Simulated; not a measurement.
# Lu²⁺ in [Xe] 4f14 6s1: an all-electron calculation

Wanted: eigenvalues, radial structure and energy terms of the lutetium ion Lu2+.

The numbers are computed with a radial shooting solver on a logarithmic mesh, Libxc functionals (scalar-relativistic Kohn-Sham, r2SCAN, spin-unpolarised, spherical densities, finite nucleus), except any that are marked as measured or tabulated.

**Measured values to compare with.**

NIST reports: ionisation energy of Lu²⁺ 20.9594 eV.

How close the calculation comes is told below.

### Step 1. The system

| Property | Result |
| --- | --- |
| element | lutetium (Z = 71) |
| charge | +2 |
| electrons | 69 |
| configuration | [Xe] 4f14 6s1 |
| nuclear rms radius | 5.37 fm |

The outer shells:

Lu²⁺
```
[Xe] core
4f [↑↓][↑↓][↑↓][↑↓][↑↓][↑↓][↑↓]
6s [↑ ]
```

In the logs a row gives level, spin channel, occupation and eigenvalue; Etot, Ekin, Encl (electron-nucleus), Eh (Hartree) and Exc are energies, all in hartree; err is the last residual, it the number of iterations.

### Step 2. The run

Settings of this run:

```text
Z 71
configuration [Xe] 4f14 6s1
relativity scalar-relativistic
functional r2scan,r2scan
spin unpolarised
nucleus finite rms 5.37 fm
c 137.035999084
```

Command:

```bash
$ python run_ks.py task.json out
```

The same process makes all the runs of this session.

What it wrote:

```text
1s      1   2.0000       -2327.33980869
2s      1   2.0000        -397.60280950
2p      1   6.0000        -349.77127151
3s      1   2.0000         -90.93573781
3p      1   6.0000         -76.51102856
3d      1  10.0000         -59.16883900
4s      1   2.0000         -18.80115542
4p      1   6.0000         -14.04793250
4d      1  10.0000          -7.81660039
4f      1  14.0000          -0.99330714
5s      1   2.0000          -2.94459726
5p      1   6.0000          -1.83234700
6s      1   1.0000          -0.63776153
Etot -14562.280547236503
Ekin 15908.46608526382
Encl -35839.43256949492
Eh 5668.875623971795
Exc -300.1896869771955
err 3.3893114230811923e-06
it 14
```

Run time: 0.2 s. Hardware: 1 thread of Arm Neoverse N1, shared host; peak memory 0.24 GiB.

Residual by iteration: 1.4e+01, 5.3e+00, 1.7e+00, 2.4e+00, 2.9e-01, 1.4e-01, 5.8e-02, 7.5e-03, 1.9e-03, 1.4e-03, 6.2e-05, 1.0e-05, 3.4e-06, 3.4e-06.

### Step 3. Radial structure

From the orbitals of this run (lengths in bohr):

| level | occupation | energy (eV) | <r> | outermost maximum (interpolated) | 90 % within | nodes |
| --- | --- | --- | --- | --- | --- | --- |
| 1s | 2 | -63330 | 0.01932 | 0.0121 | 0.0351 | 0 |
| 2s | 2 | -10819.3 | 0.08182 | 0.0693 | 0.127 | 1 |
| 2p | 6 | -9517.8 | 0.07292 | 0.0566 | 0.119 | 0 |
| 3s | 2 | -2474.5 | 0.2124 | 0.196 | 0.311 | 2 |
| 3p | 6 | -2082.0 | 0.2121 | 0.193 | 0.317 | 1 |
| 3d | 10 | -1610.1 | 0.1925 | 0.158 | 0.299 | 0 |
| 4s | 2 | -511.61 | 0.4782 | 0.446 | 0.686 | 3 |
| 4p | 6 | -382.26 | 0.5079 | 0.467 | 0.738 | 2 |
| 4d | 10 | -212.70 | 0.5479 | 0.481 | 0.823 | 1 |
| 5s | 2 | -80.127 | 1.170 | 1.04 | 1.69 | 4 |
| 5p | 6 | -49.861 | 1.374 | 1.19 | 2.01 | 3 |
| 4f | 14 | -27.029 | 0.7172 | 0.470 | 1.23 | 0 |
| 6s | 1 | -17.354 | 3.111 | 2.80 | 4.45 | 5 |

The radial density on a logarithmic grid:

| r (bohr) | 4πr²ρ (e/bohr) |
| --- | --- |
| 0.000704 | 3.667 |
| 0.00111 | 7.558 |
| 0.00175 | 15.05 |
| 0.00274 | 28.11 |
| 0.00433 | 48.87 |
| 0.00683 | 74.70 |
| 0.0108 | 94.15 |
| 0.0170 | 93.09 |
| 0.0266 | 85.61 |
| 0.0420 | 110.6 |
| 0.0663 | 127.1 |
| 0.105 | 98.55 |
| 0.165 | 117.1 |
| 0.260 | 68.20 |
| 0.407 | 66.45 |
| 0.643 | 43.66 |
| 1.01 | 16.74 |
| 1.60 | 6.178 |
| 2.52 | 0.9944 |
| 3.95 | 0.2426 |

Electron localisation function: r (bohr), ELF and a bar.

```
 0.000704  1.00 ##############################
  0.00111  1.00 ##############################
  0.00175  1.00 ##############################
  0.00274  1.00 ##############################
  0.00433  1.00 ##############################
  0.00683  0.99 ##############################
   0.0108  0.96 #############################
   0.0170  0.73 ######################
   0.0266  0.34 ##########
   0.0420  0.58 #################
   0.0663  0.72 ######################
    0.105  0.34 ##########
    0.165  0.70 #####################
    0.260  0.37 ###########
    0.407  0.61 ##################
    0.643  0.57 #################
     1.01  0.40 ############
     1.60  0.52 ################
     2.52  0.08 ##
     3.95  0.65 ###################
```

Radial Coulomb (F) and exchange (G) integrals, eV:

| integral | shells | value |
| --- | --- | --- |
| F0 | 6s, 6s | 7.871 |
| F0 | 6s, 4f | 10.235 |
| G3 | 6s, 4f | 0.371 |
| F0 | 6s, 5p | 9.694 |
| G1 | 6s, 5p | 0.796 |
| F0 | 6s, 5s | 9.862 |
| G0 | 6s, 5s | 0.431 |
| F0 | 4f, 4f | 35.552 |
| F2 | 4f, 4f | 16.677 |
| F4 | 4f, 4f | 10.423 |

X-ray form factor f at sin θ/λ (1/Å): 0.05: 68.23, 0.15: 63.31, 0.25: 56.66, 0.4: 46.86, 0.6: 36.67, 1: 23.95, 1.5: 16.72.

### Step 4. Results

| quantity | value |
| --- | --- |
| total energy | -14562.2805 hartree |
| exchange-correlation share of it | 2.06 % |
| −T/E | 1.0924 |
| highest occupied level | 6s, -17.354 eV |
| most extended occupied level | 6s, <r> = 3.11 bohr |
| radius at density 0.001 e/bohr³ | 4.09 bohr |
| maxima of the radial density | 4 |
| ionisation energy, NIST | 20.959 (exp.) eV |

**Reading.** The radial density shows 4 maxima for 6 occupied principal shells; where shells overlap, one shows as a shoulder or not at all. Relativity lifts −T/E to 1.092. The top level binds by 17.354 eV, 83 % of the NIST ionisation energy of 20.959 eV; the potential of a semilocal functional falls off too fast, so its top eigenvalue is too shallow. Spin polarisation and multiplet splitting are left out.
